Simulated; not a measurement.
# BN: response to equal strain of all cell vectors, part 2 of 3

A series on BN: equal strain of all cell vectors, -4.5 to +4.5 %; the shape is held and the atoms relax. Wanted: energy, stress and any gap along the series.

DFT r2SCAN, scalar-relativistic, plane waves, PAW.

## Step 11: Changed: n_extra_bands 1

Contents of input.yaml:

```yaml
crystal:
  lattice:
    - [2.576644425, 0.0, 0.0]
    - [0.0, 7.1737995637, 0.0]
    - [0.0, 0.0, 4.4587637214]
  atoms:
    - { symbol: B, position: [0.5, 0.0, 0.5000732539] }
    - { symbol: B, position: [0.5, 0.5, 7.32539e-05] }
    - { symbol: B, position: [0.0, 0.0, 7.32539e-05] }
    - { symbol: B, position: [0.0, 0.5, 0.5000732539] }
    - { symbol: "N", position: [0.5, 0.0, 0.1666267361] }
    - { symbol: "N", position: [0.5, 0.5, 0.6666267361] }
    - { symbol: "N", position: [0.0, 0.0, 0.6666267361] }
    - { symbol: "N", position: [0.0, 0.5, 0.1666267361] }
basis:
  ecutwfc: 500
kpoints:
  mp_grid: { grid: [10, 4, 6] }
hamiltonian:
  xc: r2scan
scf:
  occupations: { method: gaussian, width: 0.02 }
  n_extra_bands: 1
output:
  forces: true
  eigenvalues: true
  stress: true
relax:
  adjacent_minimum: "off"
  f_tol: 0.008
  max_steps: 40
```

Command:

```bash
$ dft run input.yaml --threads 1 --pin off --max-ram 2560MiB --backend cpu --events-out ev --progress --plain --runs-dir out
```

The log of the run:

```text
[... 1 line left out ...]
Warning: RAYON_NUM_THREADS=1 ignored (pool sized by the plan → 1); use --threads N
scf.n_extra_bands = 1 over 16 filled bands (N_el = 32.0): the run solves 17 bands
Engine: dft, x86_64-unknown-linux-gnu
Pseudopotentials: kind: paw
Pseudopotential: B, paw, valence charge 3, recommended cutoff 500 eV (meta_gga), B.paw
Pseudopotential: N, paw, valence charge 5, recommended cutoff 500 eV (meta_gga), N.paw
Functional definition: r2SCAN
  parameter k0 = 0.174
  parameter k1 = 0.065
  parameter a1 = 4.9479
  exchange = r2scan_x(k0 = k0, k1 = k1, a1 = a1)
  correlation = r2scan_c
Crystal: 8 atoms, lattice volume = 82.417 Å³
Basis set: ecut = 500 eV, 2083 PW (Γ), exchange–correlation on 80×216×144 points (64 copies of the dense FFT grid, shifted against one another)
Bands: 17, of which v1, the nominal top of the filled ones, is band 16 counted from 1 (15 counted from 0)
Symmetry: 16 space group operations
Space group: Fmm2 (ITA 42), of the structure as read, at distance tolerance 4.4e-5 Å
k-points: 72 of 240 (time reversal used)
Non-local potential: B, projectors of the file, l = 0: 2, l = 1: 2, l = 2: 1
Non-local potential: N, projectors of the file, l = 0: 2, l = 1: 2, l = 2: 1
PAW form: soft (Blöchl's): semilocal exchange-correlation on the pseudo side does not see the compensation charge
PAW frozen core: B, regenerated for the run's functional (the file was generated under x = pbe(κ = 0.804, μ = 0.2195149727645171), c = pbe(β = 0.06672455060314922))
PAW frozen core: N, regenerated for the run's functional (the file was generated under x = pbe(κ = 0.804, μ = 0.2195149727645171), c = pbe(β = 0.06672455060314922))
PAW one-centre angular grid: B, 302 points (default); XC on 160 Gauss nodes
PAW one-centre angular grid: N, 302 points (default); XC on 160 Gauss nodes
Initial density: superposition of atomic densities (neutral atoms: chi_scale 0, normalization atom), corrected by the library's trained network
Initial wavefunctions: pseudopotential atomic-orbital guess
Functional: x = r2scan, c = r2scan; τ floored in thin density (d = 2e-4 eV/Å³)
SCF iter   1: F=—  HF=-2175.829828 eV  |F-HF|=—  |Δ(HF+E_count)|=         —  Δρ=7.93e-3  dr2=3.51e-2  dr2_τ=1.10e0  ethr=1.77e-3  ⟨swp⟩=6.9  Hψ=7043  notcnv=0
preconditioner: auto → none  [insulator: Δε(μ)=4.222 eV  Ē_g=13.104 eV  σ=0.020 eV  W_gap=1.00  n_scr=14 (ndim 8)  ℏωp=23.1 eV  f_vac=0.064  D(μ)=0.00/eV (n_scr^D=0)  ε∞_Penn≈4.1]
SCF iter   2: F=—  HF=-2176.069441 eV  |F-HF|=—  |Δ(HF+E_count)|=   2.40e-1  Δρ=4.93e-3  dr2=8.42e-3  dr2_τ=5.07e-4  ethr=1.10e-4  ⟨swp⟩=2.3  Hψ=3047  notcnv=0
SCF iter   3: F=—  HF=-2176.069144 eV  |F-HF|=—  |Δ(HF+E_count)|=   2.97e-4  Δρ=9.74e-4  dr2=6.94e-4  dr2_τ=2.61e-4  ethr=2.63e-5  ⟨swp⟩=2.8  Hψ=2348  notcnv=0
SCF iter   4: F=—  HF=-2176.069011 eV  |F-HF|=—  |Δ(HF+E_count)|=   1.34e-4  Δρ=3.44e-4  dr2=8.11e-5  dr2_τ=6.10e-6  ethr=2.17e-6  ⟨swp⟩=2.0  Hψ=2376  notcnv=0
SCF iter   5: F=—  HF=-2176.068989 eV  |F-HF|=—  |Δ(HF+E_count)|=   2.12e-5  Δρ=1.17e-4  dr2=7.27e-6  dr2_τ=7.21e-7  ethr=2.53e-7  ⟨swp⟩=2.0  Hψ=2366  notcnv=0
SCF iter   6: F=-2176.068991 eV  HF=-2176.068991 eV  |F-HF|=2.00e-7  |Δ(HF+E_count)|=   1.48e-6  Δρ=4.22e-5  dr2=1.02e-6  dr2_τ=1.99e-8  ethr=5.00e-9  ⟨swp⟩=5.6  Hψ=6220  notcnv=0
SCF 1 converged in 6 iterations: F = -2176.068991 eV  dr2 = 1.02e-6
relax step   1: F+E_penalty+E_count = -2176.06899075 eV  Δ(F+E_penalty+E_count) = +0.000e0 eV  max|allowed force component| = 1.741e-3 eV/Å  Δτ_max = 0.0000 Å  (6 SCF iters, dr2 threshold 1.60e-6 eV, accepted)
[... 7 lines left out ...]
SCF 2 converged in 3 iterations: F = -2176.068991 eV  dr2 = 2.86e-8
relax step   2: F+E_penalty+E_count = -2176.06899100 eV  Δ(F+E_penalty+E_count) = -2.459e-7 eV  max|allowed force component| = 1.739e-3 eV/Å  Δτ_max = 0.0000 Å  (3 SCF iters, accepted)
[... 3 lines left out ...]
SCF 3 converged in 2 iterations: F = -2176.068991 eV  dr2 = 6.21e-9
SCF converged after 2 iterations
Free energy (F): -2176.068991 eV
Harris-Foulkes:  -2176.068991 eV  (|F-HF|=4.18e-9)
Internal energy: -2176.068991 eV  (E = F + TS)
E sigma→0 (E₀):  -2176.068991 eV
Fermi energy:    5.488859 eV
--- Per-component energies (eV) ---
  E_band       = -128.606000
  E_kinetic    = 716.622765
  E_local      = -1504.311553  (includes V_loc(G=0)·N_el)
  E_nonlocal   = 224.597663
  E_hartree    = 497.914198
  E_xc         = -359.408556
  E_vxc        = -498.479271  (∫ρ·V_xc dr)
  E_paw        = -837.202938  (= ΣΔE_a)
  E_vpaw       = -91.653702  (= ΣTr[D̂ρ^β])
  E_aug_tail   = 0.000075  (compensation charges beyond the density's cutoff)
  E_vtau       = 28.789208  (kinetic-family band-sum trace: ∫τ·v_τ [+ j·A + Jᵃ·Aᵃ] dr)
  E_ewald      = -914.088618
  E_core_change = -0.192027  (= ΣΔE_core)
  E_smearing   = -0.000000  (= −TS)
  E_closure    = 0.000000  (closes the sum)
  Σ components = -2176.068991   (vs F -2176.068991, Δ=0.00e0)
--- Forces (eV/Å), atoms counted from 1 ---
  atom   1  B      0.00000000    -0.00000000    -0.00172324
  atom   2  B      0.00000000    -0.00000000    -0.00172324
  atom   3  B      0.00000000     0.00000000    -0.00172324
  atom   4  B      0.00000000     0.00000000    -0.00172324
  atom   5  N     -0.00000000     0.00000000     0.00175384
  atom   6  N      0.00000000     0.00000000     0.00175384
  atom   7  N      0.00000000    -0.00000000     0.00175384
  atom   8  N      0.00000000    -0.00000000     0.00175384
  max |Σ_I F_I| component: 1.22e-4 eV/Å
--- Stress (GPa, compression-positive) ---
      -26.778824       0.000000       0.000000
       -0.000000      -0.436013       0.000000
        0.000000       0.000000     -26.732441
  P = ⅓ Tr σ = -17.9824 GPa (-179.824 kbar)
--- Band table (eV; the first three rows and the last of 72) ---
  k-point 0: bands = ["-14.9908", "-14.8298", "-12.0271", "-11.9414", "-5.7319", "-5.5663", "-2.4358", "-0.9153", "-0.9102", "-0.8730", "1.7922", "1.8136", "1.8147", "1.8210", "1.9916", "2.8547", "7.5843"]
  k-point 1: bands = ["-14.8588", "-14.7004", "-12.3623", "-12.2646", "-5.1709", "-5.0189", "-2.2550", "-0.7715", "-0.7497", "-0.7349", "1.2300", "1.2601", "1.4047", "1.5455", "1.5699", "2.4151", "8.3728"]
  k-point 2: bands = ["-14.4711", "-14.3205", "-13.0950", "-12.9757", "-3.7841", "-3.6584", "-1.7202", "-0.3713", "-0.3363", "-0.2632", "-0.2162", "-0.1490", "0.2521", "0.9416", "0.9700", "1.4739", "9.3061"]
  k-point 71: bands = ["-11.9928", "-11.9928", "-11.9928", "-11.9928", "-5.6525", "-5.6525", "-5.6525", "-5.6525", "-0.8749", "-0.8749", "-0.8749", "-0.8749", "2.3996", "2.3996", "2.3996", "2.3996", "8.3627"]
--- Relaxed structure (2 steps of the walk, 2 accepted, 0 SCFs on fresh bases) ---
  F+E_penalty+E_count = -2176.06899100 eV   max|allowed force component| = 1.739e-3 eV/Å
  atoms:
    - { symbol: B, position: [0.5, 0.0, 0.5000732539] }
    - { symbol: B, position: [0.5, 0.5, 7.32539e-5] }
    - { symbol: B, position: [0.0, 0.0, 7.32539e-5] }
    - { symbol: B, position: [0.0, 0.5, 0.5000732539] }
    - { symbol: N, position: [0.5, 0.0, 0.16662673610000003] }
    - { symbol: N, position: [0.5, 0.5, 0.6666267361] }
    - { symbol: N, position: [0.0, 0.0, 0.6666267361] }
    - { symbol: N, position: [0.0, 0.5, 0.16662673610000003] }
```

It took 69 s on 1 thread of Intel Xeon at 2.70GHz, shared host; peak memory 0.54 GiB.

```
    run     ending  energy change  pressure (GPa)  gap (eV)  force (eV/Å)  cycles  time
step 10  converged              0           -18.0      4.19          0.00       -  50 s
variant  converged   0.0 meV/atom           -18.0      4.19          0.00       -  69 s
```

Energy and cycle count are those of the reference, so the change (band count) left the result and the number of cycles as they were.

## Step 12: Seeking the band edges at +3.0 %

Contents of input.yaml:

```yaml
crystal:
  lattice:
    - [2.576644425, 0.0, 0.0]
    - [0.0, 7.1737995637, 0.0]
    - [0.0, 0.0, 4.4587637214]
  atoms:
    - { symbol: B, position: [0.5, 0.0, 0.5000732539] }
    - { symbol: B, position: [0.5, 0.5, 7.32539e-05] }
    - { symbol: B, position: [0.0, 0.0, 7.32539e-05] }
    - { symbol: B, position: [0.0, 0.5, 0.5000732539] }
    - { symbol: "N", position: [0.5, 0.0, 0.1666267361] }
    - { symbol: "N", position: [0.5, 0.5, 0.6666267361] }
    - { symbol: "N", position: [0.0, 0.0, 0.6666267361] }
    - { symbol: "N", position: [0.0, 0.5, 0.1666267361] }
basis:
  ecutwfc: 500
kpoints:
  mp_grid: { grid: [10, 4, 6] }
  band_path: { path: [VBM, CBM], npoints: 2 }
hamiltonian:
  xc: r2scan
scf:
  occupations: { method: gaussian, width: 0.02 }
output:
  forces: true
  stress: true
  eigenvalues: true
checkpoint:
  read: start.run
  write: ck
  compress: false
  write_wavefunctions: false
  write_every: 100000
```

Command:

```bash
$ dft run input.yaml --threads 1 --pin off --max-ram 2560MiB --backend cpu --events-out ev --progress --plain --runs-dir out
```

The log of the run (excerpt; [...] marks lines left out):

```text
[...]
SCF converged after 2 iterations
Free energy (F): -2176.068991 eV
[...]
E sigma→0 (E₀):  -2176.068991 eV
Fermi energy:    5.488856 eV
[...]
--- Forces (eV/Å), atoms counted from 1 ---
  atom   1  B      0.00000000     0.00000000    -0.00172313
  atom   2  B     -0.00000000     0.00000000    -0.00172313
  atom   3  B      0.00000000     0.00000000    -0.00172313
[...]
  atom   6  N     -0.00000000     0.00000000     0.00175368
  atom   7  N     -0.00000000     0.00000000     0.00175368
  atom   8  N     -0.00000000    -0.00000000     0.00175368
[...]
--- Stress (GPa, compression-positive) ---
      -26.779005      -0.000000       0.000000
        0.000000      -0.435974       0.000000
        0.000000       0.000000     -26.732631
  P = ⅓ Tr σ = -17.9825 GPa (-179.825 kbar)
--- Band table (eV; the first three rows and the last of 72) ---
[... band rows left out ...]
[...]
```

It took 67 s on 1 thread of Intel Xeon at 2.70GHz, shared host; peak memory 0.53 GiB.

bands.tsv puts the valence top at k = (0.292, 0.000, 0.000) and the conduction bottom at (0.000, 0.000, 0.000) (fractions of the reciprocal vectors), 4.188 eV apart.

## Step 13: At -4.5 %

Edit input.yaml of step 12 so:

```diff
@@ -2,5 +2,5 @@
   lattice:
-    - [2.576644425, 0.0, 0.0]
-    - [0.0, 7.1737995637, 0.0]
-    - [0.0, 0.0, 4.4587637214]
+    - [2.3890246853, 0.0, 0.0]
+    - [0.0, 6.6514355178, 0.0]
+    - [0.0, 0.0, 4.1340964601]
   atoms:
@@ -18,3 +18,2 @@
   mp_grid: { grid: [10, 4, 6] }
-  band_path: { path: [VBM, CBM], npoints: 2 }
 hamiltonian:
@@ -27,7 +26,5 @@
   eigenvalues: true
-checkpoint:
-  read: start.run
-  write: ck
-  compress: false
-  write_wavefunctions: false
-  write_every: 100000
+relax:
+  adjacent_minimum: "off"
+  f_tol: 0.008
+  max_steps: 40
```

Command:

```bash
$ dft run input.yaml --threads 1 --pin off --max-ram 2560MiB --backend cpu --events-out ev --progress --plain --runs-dir out
```

The log of the run (excerpt; [...] marks lines left out):

```text
Warning: output.stress: scf.convergence.dr2_threshold = 6.4e-8 eV (the default of a walk held to its f_tol) is looser than the 8e-10 eV advised for a printed stress (1e-10 eV for each atom of the cell: 8). What an SCF threshold leaves in a stress goes as its square root, and in the free [...]
Warning: RAYON_NUM_THREADS=1 ignored (pool sized by the plan → 1); use --threads N
[...]
[... 3 set-up lines as earlier in the session ...]
[...]
--- Band table (eV; the first three rows and the last of 72) ---
[... band rows left out ...]
[...]
--- Relaxed structure (2 steps of the walk, 2 accepted, 0 SCFs on fresh bases) ---
  F+E_penalty+E_count = -2175.34148909 eV   max|allowed force component| = 5.597e-3 eV/Å
  atoms:
    - { symbol: B, position: [0.5, 0.0, 0.5000732539] }
    - { symbol: B, position: [0.5, 0.5, 7.32539e-5] }
    - { symbol: B, position: [0.0, 0.0, 7.32539e-5] }
    - { symbol: B, position: [0.0, 0.5, 0.5000732539] }
    - { symbol: N, position: [0.5, 0.0, 0.1666267361] }
    - { symbol: N, position: [0.5, 0.5, 0.6666267361] }
    - { symbol: N, position: [0.0, 0.0, 0.6666267361] }
    - { symbol: N, position: [0.0, 0.5, 0.1666267361] }
```

Wall time 48 s (1 thread of Intel Xeon at 2.70GHz, shared host); peak memory 0.51 GiB.

Relaxation path:

| step | energy from step 1 (eV/cell) | largest force component (eV/Å) |
| --- | --- | --- |
| 1 | 0.0000 | 0.0056 |
| 2 | 0.0000 | 0.0056 |

Step 1 is the start.

## Step 14: The gap over the whole zone at -4.5 %

Edit input.yaml of step 13 so:

```diff
@@ -18,2 +18,3 @@
   mp_grid: { grid: [10, 4, 6] }
+  band_path: { path: [VBM, CBM], npoints: 2 }
 hamiltonian:
@@ -26,5 +27,7 @@
   eigenvalues: true
-relax:
-  adjacent_minimum: "off"
-  f_tol: 0.008
-  max_steps: 40
+checkpoint:
+  read: start.run
+  write: ck
+  compress: false
+  write_wavefunctions: false
+  write_every: 100000
```

Command:

```bash
$ dft run input.yaml --threads 1 --pin off --max-ram 2560MiB --backend cpu --events-out ev --progress --plain --runs-dir out
```

The log of the run (excerpt; [...] marks lines left out):

```text
Warning: RAYON_NUM_THREADS=1 ignored (pool sized by the plan → 1); use --threads N
[...]
[... 4 set-up lines as earlier in the session ...]
[...]
Crystal: 8 atoms, lattice volume = 65.693 Å³
[...]
  atom   5  N     -0.00000000    -0.00000000    -0.00560142
  atom   6  N      0.00000000    -0.00000000    -0.00560142
  atom   7  N     -0.00000000    -0.00000000    -0.00560142
  atom   8  N      0.00000000     0.00000000    -0.00560142
[...]
--- Stress (GPa, compression-positive) ---
       62.328396       0.000000      -0.000000
       -0.000000       1.120814       0.000000
       -0.000000      -0.000000      62.216147
  P = ⅓ Tr σ = 41.8885 GPa (418.885 kbar)
--- Band table (eV; the first three rows and the last of 72) ---
[... band rows left out ...]
[...]
```

Wall time 56 s (1 thread of Intel Xeon at 2.70GHz, shared host); peak memory 0.48 GiB.

bands.tsv puts the valence top at k = (0.286, 0.000, 0.000) and the conduction bottom at (0.000, 0.000, 0.000) (fractions of the reciprocal vectors), 4.279 eV apart.

## Step 15: The cell strained by +4.5 %

Edit input.yaml of step 14 so:

```diff
@@ -2,5 +2,5 @@
   lattice:
-    - [2.3890246853, 0.0, 0.0]
-    - [0.0, 6.6514355178, 0.0]
-    - [0.0, 0.0, 4.1340964601]
+    - [2.614168373, 0.0, 0.0]
+    - [0.0, 7.2782723729, 0.0]
+    - [0.0, 0.0, 4.5236971736]
   atoms:
@@ -18,3 +18,2 @@
   mp_grid: { grid: [10, 4, 6] }
-  band_path: { path: [VBM, CBM], npoints: 2 }
 hamiltonian:
@@ -27,7 +26,5 @@
   eigenvalues: true
-checkpoint:
-  read: start.run
-  write: ck
-  compress: false
-  write_wavefunctions: false
-  write_every: 100000
+relax:
+  adjacent_minimum: "off"
+  f_tol: 0.008
+  max_steps: 40
```

Command:

```bash
$ dft run input.yaml --threads 1 --pin off --max-ram 2560MiB --backend cpu --events-out ev --progress --plain --runs-dir out
```

The log of the run (excerpt; [...] marks lines left out):

```text
Warning: output.stress: scf.convergence.dr2_threshold = 6.4e-8 eV (the default of a walk held to its f_tol) is looser than the 8e-10 eV advised for a printed stress (1e-10 eV for each atom of the cell: 8). What an SCF threshold leaves in a stress goes as its square root, and in the free [...]
Warning: RAYON_NUM_THREADS=1 ignored (pool sized by the plan → 1); use --threads N
[...]
[... 3 set-up lines as earlier in the session ...]
[...]
--- Band table (eV; the first three rows and the last of 72) ---
[... band rows left out ...]
[...]
--- Relaxed structure (2 steps of the walk, 2 accepted, 0 SCFs on fresh bases) ---
  F+E_penalty+E_count = -2175.57865901 eV   max|allowed force component| = 2.898e-3 eV/Å
  atoms:
    - { symbol: B, position: [0.5, 0.0, 0.5000732539] }
    - { symbol: B, position: [0.5, 0.5, 7.32539e-5] }
    - { symbol: B, position: [0.0, 0.0, 7.32539e-5] }
    - { symbol: B, position: [0.0, 0.5, 0.5000732539] }
    - { symbol: N, position: [0.5, 0.0, 0.1666267361] }
    - { symbol: N, position: [0.5, 0.5, 0.6666267360999999] }
    - { symbol: N, position: [0.0, 0.0, 0.6666267360999999] }
    - { symbol: N, position: [0.0, 0.5, 0.1666267361] }
```

Wall time 63 s (1 thread of Intel Xeon at 2.70GHz, shared host); peak memory 0.56 GiB.

The steps of the relaxation:

```csv
step,energy from step 1 (eV/cell),largest force component (eV/Å)
1,0.0000,0.0029
2,0.0000,0.0029
```

Step 1 is the start.

[end of part 2 of 3]
